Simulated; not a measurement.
# Al4NF: what a guessed cell relaxes into, part 2 of 3

The task: take a trial cell of Al4NF to zero force and stress.

DFT PBE, scalar-relativistic, plane waves, PAW.

## 4. Coarse relaxation

File input.yaml:

```yaml
crystal:
  lattice:
    - [4.08729236, 0.0, 0.0]
    - [0.0, 4.08729236, 0.0]
    - [0.0, 0.0, 4.08729236]
  atoms:
    - { symbol: Al, position: [0.1567309, 0.1567309, 0.8432691] }
    - { symbol: Al, position: [0.1567309, 0.8432691, 0.1567309] }
    - { symbol: Al, position: [0.8432691, 0.1567309, 0.1567309] }
    - { symbol: Al, position: [0.8432691, 0.8432691, 0.8432691] }
    - { symbol: "N", position: [0.0, 0.0, 0.0] }
    - { symbol: F, position: [0.5, 0.5, 0.5] }
basis:
  ecutwfc: 420
kpoints:
  mp_grid: { grid: [4, 4, 4] }
hamiltonian:
  xc: pbe
scf:
  occupations: { method: gaussian, width: 0.1 }
  lower_state_search: "off"
output:
  forces: true
  stress: true
  eigenvalues: true
relax:
  adjacent_minimum: "off"
  f_tol: 0.04
  max_steps: 70
  cell: { stress_tol: 0.4 }
```

Run with:

```
$ dft run input.yaml --threads 1 --pin off --max-ram 2560MiB --backend cpu --events-out ev --progress --plain --runs-dir out
```

The program printed:

```text
Warning: RAYON_NUM_THREADS=1 ignored (pool sized by the plan → 1); use --threads N
Engine: dft, x86_64-unknown-linux-gnu
Pseudopotentials: kind: paw
Pseudopotential: Al, paw, valence charge 3, recommended cutoff 420 eV (normal), Al.paw
Pseudopotential: N, paw, valence charge 5, recommended cutoff 420 eV (normal), N.paw
Pseudopotential: F, paw, valence charge 7, recommended cutoff 420 eV (normal), F.paw
Functional definition: PBE
  parameter kappa = 0.804
  parameter beta = 0.06672455060314922
  exchange = pbe_x(kappa = kappa, mu = beta*pi^2/3)
  correlation = pbe_c(beta = beta)
Crystal: 6 atoms, lattice volume = 68.282 Å³
Basis set: ecut = 420 eV, 1357 PW (Γ), exchange–correlation on 60×60×60 points (8 copies of the dense FFT grid, shifted against one another)
Bands: 18, of which v1, the nominal top of the filled ones, is band 12 counted from 1 (11 counted from 0)
Symmetry: 24 space group operations
Space group: P-43m (ITA 215), of the structure as read, at distance tolerance 4.1e-5 Å
k-points: 10 of 64 (time reversal used)
Non-local potential: Al, projectors of the file, l = 0: 2, l = 1: 2, l = 2: 1
Non-local potential: N, projectors of the file, l = 0: 2, l = 1: 2, l = 2: 1
Non-local potential: F, projectors of the file, l = 0: 2, l = 1: 2, l = 2: 1
PAW form: soft (Blöchl's): semilocal exchange-correlation on the pseudo side does not see the compensation charge
PAW one-centre angular grid: Al, 110 points (default); XC on 64 Gauss nodes
PAW one-centre angular grid: N, 110 points (default); XC on 64 Gauss nodes
PAW one-centre angular grid: F, 110 points (default); XC on 64 Gauss nodes
Initial density: superposition of atomic densities (neutral atoms: chi_scale 0, normalization atom), corrected by the library's trained network
Initial wavefunctions: pseudopotential atomic-orbital guess
Functional: x = pbe(κ = 0.804, μ = 0.2195149727645171), c = pbe(β = 0.06672455060314922)
SCF iter   1: F=—  HF=-3262.989365 eV  |F-HF|=—  |Δ(HF+E_count)|=         —  Δρ=1.36e-1  dr2=2.25e1  ethr=1.77e-3  ⟨swp⟩=9.3  Hψ=1484  notcnv=0
preconditioner: auto → Resta (q_TF=auto, 2.292 Å⁻¹)  ε∞=4.8  [insulator: Δε(μ)=0.443 eV  Ē_g=10.758 eV  σ=0.100 eV  W_gap=0.63  n_scr=18 (ndim 8)  ℏωp=21.1 eV  f_vac=0.008  D(μ)=3.84/eV (n_scr^D=32)  ε∞_Penn≈4.8]
SCF iter   2: F=—  HF=-3256.596487 eV  |F-HF|=—  |Δ(HF+E_count)|=    6.39e0  Δρ=7.00e-2  dr2=3.00e0  ethr=1.77e-3  ⟨swp⟩=4.6  Hψ=739  notcnv=0  defer=9
preconditioner: auto → Kerker (q_TF=auto, 2.292 Å⁻¹)  [metal: Δε(μ)=0.095 eV  Ē_g=10.187 eV  σ=0.100 eV  W_gap=0.44  n_scr=18 (ndim 8)  ℏωp=20.1 eV  f_vac=0.000  D(μ)=3.13/eV (n_scr^D=26)]
SCF iter   3: F=—  HF=-3255.647047 eV  |F-HF|=—  |Δ(HF+E_count)|=   9.49e-1  Δρ=3.20e-2  dr2=1.03e0  ethr=1.77e-3  ⟨swp⟩=3.1  Hψ=472  notcnv=0  defer=9
SCF iter   4: F=—  HF=-3255.264094 eV  |F-HF|=—  |Δ(HF+E_count)|=   3.83e-1  Δρ=1.78e-2  dr2=1.39e-1  ethr=1.77e-3  ⟨swp⟩=4.2  Hψ=512  notcnv=0  defer=9
SCF iter   5: F=—  HF=-3255.232281 eV  |F-HF|=—  |Δ(HF+E_count)|=   3.18e-2  Δρ=3.12e-3  dr2=3.90e-3  ethr=5.80e-4  ⟨swp⟩=2.0  Hψ=363  notcnv=0  defer=9
SCF iter   6: F=—  HF=-3255.232737 eV  |F-HF|=—  |Δ(HF+E_count)|=   4.55e-4  Δρ=8.31e-4  dr2=3.64e-4  ethr=1.62e-5  ⟨swp⟩=2.5  Hψ=312  notcnv=0  defer=9
SCF iter   7: F=—  HF=-3255.232710 eV  |F-HF|=—  |Δ(HF+E_count)|=   2.63e-5  Δρ=2.06e-4  dr2=3.00e-5  ethr=1.52e-6  ⟨swp⟩=2.3  Hψ=295  notcnv=0  defer=9
SCF iter   8: F=—  HF=-3255.232823 eV  |F-HF|=—  |Δ(HF+E_count)|=   1.13e-4  Δρ=3.05e-5  dr2=6.48e-7  ethr=1.25e-7  ⟨swp⟩=2.2  Hψ=263  notcnv=0  defer=9
SCF iter   9: F=-3255.232823 eV  HF=-3255.232823 eV  |F-HF|=2.90e-8  |Δ(HF+E_count)|=   4.39e-8  Δρ=9.02e-6  dr2=4.83e-8  ethr=4.17e-10  ⟨swp⟩=13.5  Hψ=1314  notcnv=0
SCF 1 converged in 9 iterations: F = -3255.232823 eV  dr2 = 4.83e-8
relax step   1: F+E_penalty+E_count = -3255.23282311 eV  Δ(F+E_penalty+E_count) = +0.000e0 eV  max|allowed force component| = 6.507e1 eV/Å  Δτ_max = 0.0000 Å  P = +369.938 GPa  Ω = 68.282 Å³  (9 SCF iters, dr2 threshold 1.00e-7 eV, accepted)
Crystal: 6 atoms, lattice volume = 70.494 Å³
Initial density: handed on by an earlier stage of this run
Initial wavefunctions: those handed on with the density
SCF iter   1: F=—  HF=-3318.000431 eV  |F-HF|=—  |Δ(HF+E_count)|=         —  Δρ=1.61e-1  dr2=1.25e1  ethr=3.10e-3  ⟨swp⟩=7.6  Hψ=1307  notcnv=0
preconditioner: auto → Resta (q_TF=auto, 2.280 Å⁻¹)  ε∞=4.9  [insulator: Δε(μ)=0.175 eV  Ē_g=10.564 eV  σ=0.100 eV  W_gap=0.63  n_scr=18 (ndim 8)  ℏωp=20.7 eV  f_vac=0.000  D(μ)=2.25/eV (n_scr^D=18)  ε∞_Penn≈4.9]
SCF iter   2: F=—  HF=-3314.075769 eV  |F-HF|=—  |Δ(HF+E_count)|=    3.92e0  Δρ=4.00e-2  dr2=3.53e-1  ethr=3.10e-3  ⟨swp⟩=4.5  Hψ=640  notcnv=0  defer=8
SCF iter   3: F=—  HF=-3313.929352 eV  |F-HF|=—  |Δ(HF+E_count)|=   1.46e-1  Δρ=1.86e-2  dr2=8.45e-2  ethr=1.47e-3  ⟨swp⟩=2.6  Hψ=382  notcnv=0  defer=8
SCF iter   4: F=—  HF=-3313.909472 eV  |F-HF|=—  |Δ(HF+E_count)|=   1.99e-2  Δρ=1.11e-2  dr2=5.37e-2  ethr=3.52e-4  ⟨swp⟩=2.3  Hψ=404  notcnv=0  defer=10
SCF iter   5: F=—  HF=-3313.896414 eV  |F-HF|=—  |Δ(HF+E_count)|=   1.31e-2  Δρ=1.16e-3  dr2=6.12e-4  ethr=2.24e-4  ⟨swp⟩=2.0  Hψ=330  notcnv=0  defer=10
SCF iter   6: F=—  HF=-3313.896200 eV  |F-HF|=—  |Δ(HF+E_count)|=   2.15e-4  Δρ=1.62e-4  dr2=1.10e-5  ethr=2.55e-6  ⟨swp⟩=3.0  Hψ=338  notcnv=0  defer=10
SCF iter   7: F=—  HF=-3313.896132 eV  |F-HF|=—  |Δ(HF+E_count)|=   6.75e-5  Δρ=2.55e-5  dr2=2.97e-7  ethr=2.50e-9  ⟨swp⟩=9.1  Hψ=1163  notcnv=0
SCF iter   8: F=-3313.896132 eV  HF=-3313.896132 eV  |F-HF|=1.43e-9  |Δ(HF+E_count)|=   3.32e-8  Δρ=2.77e-6  dr2=4.93e-9  ethr=1.24e-9  ⟨swp⟩=2.0  Hψ=606  notcnv=0
SCF 2 converged in 8 iterations: F = -3313.896132 eV  dr2 = 4.93e-9
relax step   2: F+E_penalty+E_count = -3313.89613235 eV  Δ(F+E_penalty+E_count) = -5.866e1 eV  max|allowed force component| = 2.399e1 eV/Å  Δτ_max = 0.1917 Å  P = +157.029 GPa  Ω = 70.494 Å³  energy of the carried Pulay correction = -4.246e-3 eV  (8 SCF iters, dr2 threshold 6.00e-7 eV, accepted)
Crystal: 6 atoms, lattice volume = 81.191 Å³
Basis set: ecut = 420 eV, 1575 PW (Γ), exchange–correlation on 60×60×60 points (8 copies of the dense FFT grid, shifted against one another)
SCF iter   1: F=—  HF=-3333.126917 eV  |F-HF|=—  |Δ(HF+E_count)|=         —  Δρ=1.09e-1  dr2=1.09e1  ethr=3.10e-3  ⟨swp⟩=7.4  Hψ=1108  notcnv=0
preconditioner: auto → Resta (q_TF=auto, 2.227 Å⁻¹)  ε∞=4.9  [insulator: Δε(μ)=0.357 eV  Ē_g=9.780 eV  σ=0.100 eV  W_gap=0.71  n_scr=18 (ndim 8)  ℏωp=19.3 eV  f_vac=0.000  D(μ)=2.20/eV (n_scr^D=18)  ε∞_Penn≈4.9]
SCF iter   2: F=—  HF=-3331.029322 eV  |F-HF|=—  |Δ(HF+E_count)|=    2.10e0  Δρ=4.86e-2  dr2=2.73e0  ethr=3.10e-3  ⟨swp⟩=2.7  Hψ=435  notcnv=0  defer=8
SCF iter   3: F=—  HF=-3330.264420 eV  |F-HF|=—  |Δ(HF+E_count)|=   7.65e-1  Δρ=8.54e-3  dr2=1.44e-1  ethr=3.10e-3  ⟨swp⟩=3.0  Hψ=408  notcnv=0  defer=7
SCF iter   4: F=—  HF=-3330.212479 eV  |F-HF|=—  |Δ(HF+E_count)|=   5.19e-2  Δρ=3.05e-3  dr2=4.26e-3  ethr=5.99e-4  ⟨swp⟩=2.5  Hψ=352  notcnv=0  defer=7
SCF iter   5: F=—  HF=-3330.211878 eV  |F-HF|=—  |Δ(HF+E_count)|=   6.01e-4  Δρ=1.02e-3  dr2=6.84e-4  ethr=1.77e-5  ⟨swp⟩=2.0  Hψ=280  notcnv=0  defer=7
SCF iter   6: F=—  HF=-3330.211721 eV  |F-HF|=—  |Δ(HF+E_count)|=   1.57e-4  Δρ=1.83e-4  dr2=2.30e-5  ethr=2.85e-6  ⟨swp⟩=2.4  Hψ=298  notcnv=0  defer=7
SCF iter   7: F=—  HF=-3330.211914 eV  |F-HF|=—  |Δ(HF+E_count)|=   1.93e-4  Δρ=2.61e-5  dr2=4.56e-7  ethr=2.50e-9  ⟨swp⟩=7.7  Hψ=1132  notcnv=0
SCF iter   8: F=-3330.211914 eV  HF=-3330.211914 eV  |F-HF|=1.69e-9  |Δ(HF+E_count)|=   4.10e-8  Δρ=3.58e-6  dr2=1.24e-8  ethr=1.90e-9  ⟨swp⟩=2.0  Hψ=626  notcnv=0
SCF 3 converged in 8 iterations: F = -3330.211914 eV  dr2 = 1.24e-8
relax step   3: F+E_penalty+E_count = -3330.21191414 eV  Δ(F+E_penalty+E_count) = -1.632e1 eV  max|allowed force component| = 1.194e1 eV/Å  Δτ_max = 0.0740 Å  P = +67.647 GPa  Ω = 81.191 Å³  energy of the carried Pulay correction = -2.302e-2 eV  (8 SCF iters, dr2 threshold 6.00e-7 eV, accepted)
[... from here on, the SCF cycles and remarks between the steps are left out ...]
relax step   4: F+E_penalty+E_count = -3340.91069089 eV  Δ(F+E_penalty+E_count) = -1.070e1 eV  max|allowed force component| = 2.014e0 eV/Å  Δτ_max = 0.1893 Å  P = +3.502 GPa  Ω = 93.238 Å³  energy of the carried Pulay correction = -4.121e-2 eV  (8 SCF iters, dr2 threshold 6.00e-7 eV, accepted)
relax step   5: F+E_penalty+E_count = -3341.37366661 eV  Δ(F+E_penalty+E_count) = -4.630e-1 eV  max|allowed force component| = 5.530e-2 eV/Å  Δτ_max = 0.0991 Å  P = -10.964 GPa  Ω = 100.351 Å³  energy of the carried Pulay correction = -5.076e-2 eV  (7 SCF iters, dr2 threshold 6.00e-7 eV, accepted)
relax step   6: F+E_penalty+E_count = -3341.66751780 eV  Δ(F+E_penalty+E_count) = -2.939e-1 eV  max|allowed force component| = 1.962e-1 eV/Å  Δτ_max = 0.0032 Å  P = -5.951 GPa  Ω = 94.949 Å³  energy of the carried Pulay correction = -4.358e-2 eV  (6 SCF iters, dr2 threshold 6.00e-7 eV, accepted)
relax step   7: F+E_penalty+E_count = -3341.82285467 eV  Δ(F+E_penalty+E_count) = -1.553e-1 eV  max|allowed force component| = 1.775e-1 eV/Å  Δτ_max = 0.0199 Å  P = +0.644 GPa  Ω = 88.292 Å³  energy of the carried Pulay correction = -3.407e-2 eV  (7 SCF iters, dr2 threshold 6.00e-7 eV, accepted)
relax step   8: F+E_penalty+E_count = -3341.82971928 eV  Δ(F+E_penalty+E_count) = -6.865e-3 eV  max|allowed force component| = 1.847e-2 eV/Å  Δτ_max = 0.0114 Å  P = -0.001 GPa  Ω = 88.328 Å³  energy of the carried Pulay correction = -3.413e-2 eV  (6 SCF iters, dr2 threshold 6.00e-7 eV, accepted)
relax step   9: F+E_penalty+E_count = -3341.99582132 eV  Δ(F+E_penalty+E_count) = -1.661e-1 eV  max|allowed force component| = 1.490e-2 eV/Å  Δτ_max = 0.0000 Å  P = +2.473 GPa  Ω = 88.328 Å³  stress off target by 2.47e0 GPa  SCF on the basis re-selected at this cell (its energy is not comparable with the rows above)  (7 SCF iters)
relax step  10: F+E_penalty+E_count = -3342.01212330 eV  Δ(F+E_penalty+E_count) = -1.630e-2 eV  max|allowed force component| = 7.299e-4 eV/Å  Δτ_max = 0.0067 Å  P = +0.308 GPa  Ω = 90.695 Å³  energy of the carried Pulay correction = -4.195e-3 eV  (6 SCF iters, dr2 threshold 6.00e-7 eV, accepted)
Basis set: ecut = 420 eV, 1791 PW (Γ), exchange–correlation on 64×64×64 points (8 copies of the dense FFT grid, shifted against one another)
iter 1 solved again at ethr=2.41e-7 eV; its pass at ethr=3.10e-3 eV (dr2=5.79e-5 eV) is discarded
SCF iter   1: F=—  HF=-3342.016105 eV  |F-HF|=—  |Δ(HF+E_count)|=         —  Δρ=1.51e-4  dr2=3.38e-6  ethr=2.41e-7  ⟨swp⟩=3.0  Hψ=1608  notcnv=0
preconditioner: auto → Kerker (q_TF=auto, 2.186 Å⁻¹)  [metal: Δε(μ)=0.019 eV  Ē_g=9.426 eV  σ=0.100 eV  W_gap=0.10  n_scr=18 (ndim 8)  ℏωp=18.3 eV  f_vac=0.000  D(μ)=2.72/eV (n_scr^D=18)]
SCF iter   2: F=—  HF=-3342.016030 eV  |F-HF|=—  |Δ(HF+E_count)|=   7.59e-5  Δρ=6.66e-5  dr2=8.06e-7  ethr=1.41e-8  ⟨swp⟩=2.3  Hψ=286  notcnv=0
SCF iter   3: F=—  HF=-3342.016031 eV  |F-HF|=—  |Δ(HF+E_count)|=   1.56e-6  Δρ=2.90e-5  dr2=1.34e-7  ethr=3.36e-9  ⟨swp⟩=1.9  Hψ=220  notcnv=0
SCF iter   4: F=-3342.016031 eV  HF=-3342.016031 eV  |F-HF|=8.64e-10  |Δ(HF+E_count)|=   3.27e-7  Δρ=1.97e-6  dr2=3.51e-9  ethr=1.60e-11  ⟨swp⟩=4.0  Hψ=867  notcnv=0
SCF 11 converged in 4 iterations: F = -3342.016031 eV  dr2 = 3.51e-9
relax step  11: F+E_penalty+E_count = -3342.01603149 eV  Δ(F+E_penalty+E_count) = -3.908e-3 eV  max|allowed force component| = 8.591e-4 eV/Å  Δτ_max = 0.0000 Å  P = +0.328 GPa  Ω = 90.695 Å³  stress off target by 3.28e-1 GPa  SCF on the basis re-selected at this cell (its energy is not comparable with the rows above)  (4 SCF iters)
basis re-selected at this cell: Δ(F+E_penalty+E_count) = -3.908e-3 eV, ΔP = +0.019 GPa vs the last step (what re-selecting the basis moved, of the pressure what is left beyond the Pulay correction that the steps carried, after the strain that the cell walked since its last selection, with what the two solves' SCF thresholds leave and, on support functions, any second-order correction that the steps lacked; it is no measure of the basis error at this ecutwfc). The dense FFT grid was sized anew with the basis: this SCF ran on 32×32×32 points, the steps before it on 30×30×30, so part of this shift can come from that change (see relax.cell in the input reference). This SCF's stress stands 3.28e-1 GPa from its target on what of the cell is left free (relax.cell.stress_tol is 4.00e-1 GPa) and its largest allowed force component is 8.59e-4 eV/Å (relax.f_tol is 4.00e-2 eV/Å): within both
SCF converged after 4 iterations
Free energy (F): -3342.016031 eV
Harris-Foulkes:  -3342.016031 eV  (|F-HF|=8.64e-10)
Internal energy: -3342.002452 eV  (E = F + TS)
E sigma→0 (E₀):  -3342.009242 eV
Entropy (-TS):   -0.013579 eV (-2.263 meV/atom)
Fermi energy:    7.122788 eV
--- Per-component energies (eV) ---
  E_band       = -29.035800
  E_kinetic    = 431.983621
  E_local      = -1076.293424  (includes V_loc(G=0)·N_el)
  E_nonlocal   = 158.433023
  E_hartree    = 424.662756
  E_xc         = -297.376348
  E_vxc        = -292.798136  (∫ρ·V_xc dr)
  E_paw        = -2196.816332  (= ΣΔE_a)
  E_vpaw       = -99.688140  (= ΣTr[D̂ρ^β])
  E_aug_tail   = 0.002143  (compensation charges beyond the density's cutoff)
  E_ewald      = -786.597891
  E_smearing   = -0.013579  (= −TS)
  E_closure    = -0.000000  (closes the sum)
  Σ components = -3342.016031   (vs F -3342.016031, Δ=0.00e0)
--- Forces (eV/Å), atoms counted from 1 ---
  atom   1  Al     0.00085907     0.00085907    -0.00085907
  atom   2  Al     0.00085907    -0.00085907     0.00085907
  atom   3  Al    -0.00085907     0.00085907     0.00085907
  atom   4  Al    -0.00085907    -0.00085907    -0.00085907
  atom   5  N      0.00000000     0.00000000     0.00000000
  atom   6  F     -0.00000000    -0.00000000    -0.00000000
  max |Σ_I F_I| component: 3.87e-17 eV/Å
--- Stress (GPa, compression-positive) ---
        0.327741       0.000000       0.000000
        0.000000       0.327741       0.000000
        0.000000       0.000000       0.327741
  P = ⅓ Tr σ = 0.3277 GPa (3.277 kbar)
--- Band table (eV; the first three rows and the last of 10) ---
  k-point 0: bands = ["-20.3022", "-9.0367", "-2.3817", "-2.3817", "-2.3817", "0.5282", "1.4476", "1.4476", "1.4476", "4.4776", "4.4776", "8.9270", "8.9270", "8.9270", "11.0603", "11.0603", "11.0603", "11.6795"]
  k-point 1: bands = ["-20.2998", "-8.9999", "-2.5430", "-2.3514", "-2.3514", "-0.1811", "1.4713", "1.4713", "2.1624", "4.9041", "4.9485", "8.3557", "8.6694", "8.7029", "8.7029", "10.0196", "10.0196", "12.0981"]
  k-point 2: bands = ["-20.2974", "-8.9623", "-2.6842", "-2.3208", "-2.3208", "-0.6600", "1.4955", "1.4955", "3.0226", "4.5590", "6.0260", "6.3791", "8.4099", "8.4099", "9.5798", "9.5798", "10.2744", "11.0782"]
  k-point 9: bands = ["-20.2891", "-8.8028", "-2.6064", "-2.6064", "-2.6064", "0.3102", "0.3102", "0.3102", "4.9400", "4.9400", "4.9400", "7.1326", "7.1326", "7.1326", "7.8514", "11.4689", "14.6022", "14.6022"]
--- Relaxed structure (9 steps of the walk, 9 accepted, 2 SCFs on fresh bases) ---
  F+E_penalty+E_count = -3342.01603149 eV   max|allowed force component| = 8.591e-4 eV/Å   (the final SCF, on the basis selected at the relaxed cell)
  cell:  # Å, volume = 90.6948 Å³
    - [4.492907674173937, 1.8617322795743272e-33, 4.4938249874653525e-33]
    - [6.997545464606957e-33, 4.492907674173937, -2.0543264289568712e-32]
    - [3.466662333791289e-33, -2.465191485426235e-32, 4.492907674173937]
  atoms:
    - { symbol: Al, position: [0.23801886555636945, 0.23801886555636945, 0.7619811344436307] }
    - { symbol: Al, position: [0.23801886555636945, 0.7619811344436307, 0.23801886555636945] }
    - { symbol: Al, position: [0.7619811344436307, 0.23801886555636945, 0.23801886555636945] }
    - { symbol: Al, position: [0.7619811344436307, 0.7619811344436307, 0.7619811344436307] }
    - { symbol: N, position: [-1.7418852479611095e-18, 1.883358161501098e-18, 1.98062078955984e-18] }
    - { symbol: F, position: [0.5, 0.5, 0.5] }
```

Wall time 48 s (1 thread of Intel Xeon at 2.50GHz (Skylake/Cascade Lake), shared host); peak memory 0.34 GiB.

The steps of the relaxation:

| step | E - E(step 1) (eV/cell) | largest force component (eV/Å) | pressure (GPa) | volume (Å³) |
| --- | --- | --- | --- | --- |
| 1 | 0.0000 | 65.0730 | 369.94 | 68.28 |
| 2 | -58.6633 | 23.9882 | 157.03 | 70.49 |
| 3 | -74.9791 | 11.9370 | 67.65 | 81.19 |
| 4 | -85.6779 | 2.0140 | 3.50 | 93.24 |
| 5 | -86.1408 | 0.0553 | -10.96 | 100.35 |
| 6 | -86.4347 | 0.1962 | -5.95 | 94.95 |
| 7 | -86.5900 | 0.1775 | 0.64 | 88.29 |
| 8 | -86.5969 | 0.0185 | 0.00 | 88.33 |
| 9 | -86.7630 | 0.0149 | 2.47 | 88.33 |
| 10 | -86.7793 | 0.0007 | 0.31 | 90.69 |
| 11 | -86.7832 | 0.0009 | 0.33 | 90.69 |

Step 1 is the start. Steps 9, 11 each repeat the geometry before them on a plane-wave basis chosen anew, so the energy can jump there without any move.

|  | before | after | change |
| --- | --- | --- | --- |
| a (Å) | 4.087 | 4.493 | +9.9 % |
| b (Å) | 4.087 | 4.493 | +9.9 % |
| c (Å) | 4.087 | 4.493 | +9.9 % |
| volume (Å³/atom) | 11.38 | 15.12 | +32.8 % |
| shortest distance (Å) | 1.110 | 1.852 | +66.9 % |
| space group (0.01 Å) | P-43m | P-43m | same |

Forces and stress were held to the start's 24 operations: a distortion of lower symmetry was not tested.

## 5. Spin check on a coarse mesh

File input.yaml:

```yaml
crystal:
  lattice:
    - [4.4929076742, 0.0, 0.0]
    - [0.0, 4.4929076742, 0.0]
    - [0.0, 0.0, 4.4929076742]
  atoms:
    - { symbol: Al, position: [0.2380188656, 0.2380188656, 0.7619811344] }
    - { symbol: Al, position: [0.2380188656, 0.7619811344, 0.2380188656] }
    - { symbol: Al, position: [0.7619811344, 0.2380188656, 0.2380188656] }
    - { symbol: Al, position: [0.7619811344, 0.7619811344, 0.7619811344] }
    - { symbol: "N", position: [0.0, 0.0, 0.0], spin: 1.0 }
    - { symbol: F, position: [0.5, 0.5, 0.5], spin: 1.0 }
basis:
  ecutwfc: 420
kpoints:
  mp_grid: { grid: [4, 4, 4] }
hamiltonian:
  xc: pbe
scf:
  occupations: { method: gaussian, width: 0.1 }
  lower_state_search: "off"
output:
  forces: true
  stress: true
  eigenvalues: true
  populations: true
magnetization:
  spin_polarized: true
```

Run with:

```
$ dft run input.yaml --threads 1 --pin off --max-ram 2560MiB --backend cpu --events-out ev --progress --plain --runs-dir out
```

The program printed, cut to the lines that bear on the results:

```text
[...]
SCF converged after 16 iterations
Magnetization: -0.0000 μB (12.0000 up, 12.0000 down)
Absolute magnetization: 0.0000 μB (∫|ρ↑−ρ↓|, with the PAW one-centre terms)
Spin contamination: 0.0000 ħ² per cell (⟨S²⟩ above its minimum at these occupations)
[...]
--- Löwdin populations: 6 sites ---
  site symbol       q [e]    m [muB]
     0     Al      2.5719    -0.0000
     1     Al      2.5719    -0.0000
     2     Al      2.5719    -0.0000
     3     Al      2.5719    -0.0000
     4      N      6.0588     0.0000
     5      F      7.4256    -0.0000
  spilling = 0.009504 (of n_electrons = 24.000000)
```

Run time: 14 s. Hardware: 1 thread of Intel Xeon at 2.50GHz (Skylake/Cascade Lake), shared host; peak memory 0.33 GiB.

Site by site:

| atom | Löwdin electrons |
| --- | --- |
| Al1 | 2.57 |
| Al2 | 2.57 |
| Al3 | 2.57 |
| Al4 | 2.57 |
| N5 | 6.06 |
| F6 | 7.43 |

The Löwdin counts miss 0.23 of the 24 electrons, which the atomic orbitals do not span, so they are no charges.

The same cell is solved with trial moments on F and N. The largest site moment that stays is 0.00 μB and the cell's total 0.00 μB. The workflow keeps spin only above 0.25 μB on a site, so the next run goes without spin.

(Part 2 of 3 ends here.)
